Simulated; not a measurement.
ZrTiN2:

```
CELL_PARAMETERS angstrom
3.15874 0.00000 0.00000
0.00000 3.15874 0.00000
0.00000 0.00000 4.45966
ATOMIC_POSITIONS crystal
Zr 0.00000 0.00000 0.00000
Ti 0.50000 0.50000 0.50000
N 0.50000 0.50000 0.00000
N 0.00000 0.00000 0.50000
```

The cell comes from a database or a generator and needn't be the stable form of this composition.

| Property | Result |
| --- | --- |
| Program | unnamed code |
| Task | relaxation of cell and atoms |
| Functional | LDA |
| Potentials or basis | built-in PAW |
| Cutoff | 420 eV (not typed: the program's choice for these potentials) |
| k mesh | 6 × 6 × 5 |
| Occupations | fermi-dirac, width 0.05 eV |
| Spin | no spin polarisation |

At the start: volume 11.12 Å³/atom.

Question: How do energy, volume and symmetry change on relaxing?

Answer: It ends after 8 steps and the volume is 10.47 Å³/atom (-5.8 %); space group P4/mmm (No. 123, to 0.05 Å).

The path:
```csv
step,energy change (eV),largest force (eV/Å),volume (Å³)
1,0.0000,0.0000,44.50
2,-0.1341,0.0000,41.20
3,-0.1430,0.0000,41.99
4,-0.1435,0.0000,41.93
5,-0.1435,0.0000,41.93
6,-0.1364,0.0000,41.93
7,-0.1366,0.0000,41.90
8,-0.1365,0.0000,41.90
```

Final structure:
```xyz
4
Lattice="3.1048 0.0000 0.0000 0.0000 3.1048 0.0000 0.0000 0.0000 4.3460" Properties=species:S:1:pos:R:3 pbc="T T T"
Zr    0.0000    0.0000    0.0000
Ti    1.5524    1.5524    2.1730
N     1.5524    1.5524    0.0000
N     0.0000    0.0000    2.1730
```

Caveat: the plane-wave basis is chosen anew once the cell has moved, so the energies of steps on either side of that aren't comparable; the pressure holds a Pulay correction of +0.6 GPa for the finite cutoff; the PAW data sets come from PBE, with cores solved anew for the run's functional, which leaves a small shift of forces and pressure.

Time and hardware: the LDA cell relaxation behind this (4 atoms in its input) took 7.4 s on 2 threads of Arm Neoverse V2, with a peak memory of 0.35 GiB. Launch command: `dft run input.yaml --threads 2 --pin off --max-ram 5632MiB --backend cpu --events-out ev --progress --plain --runs-dir out`. The host was shared, and the program was a development build.
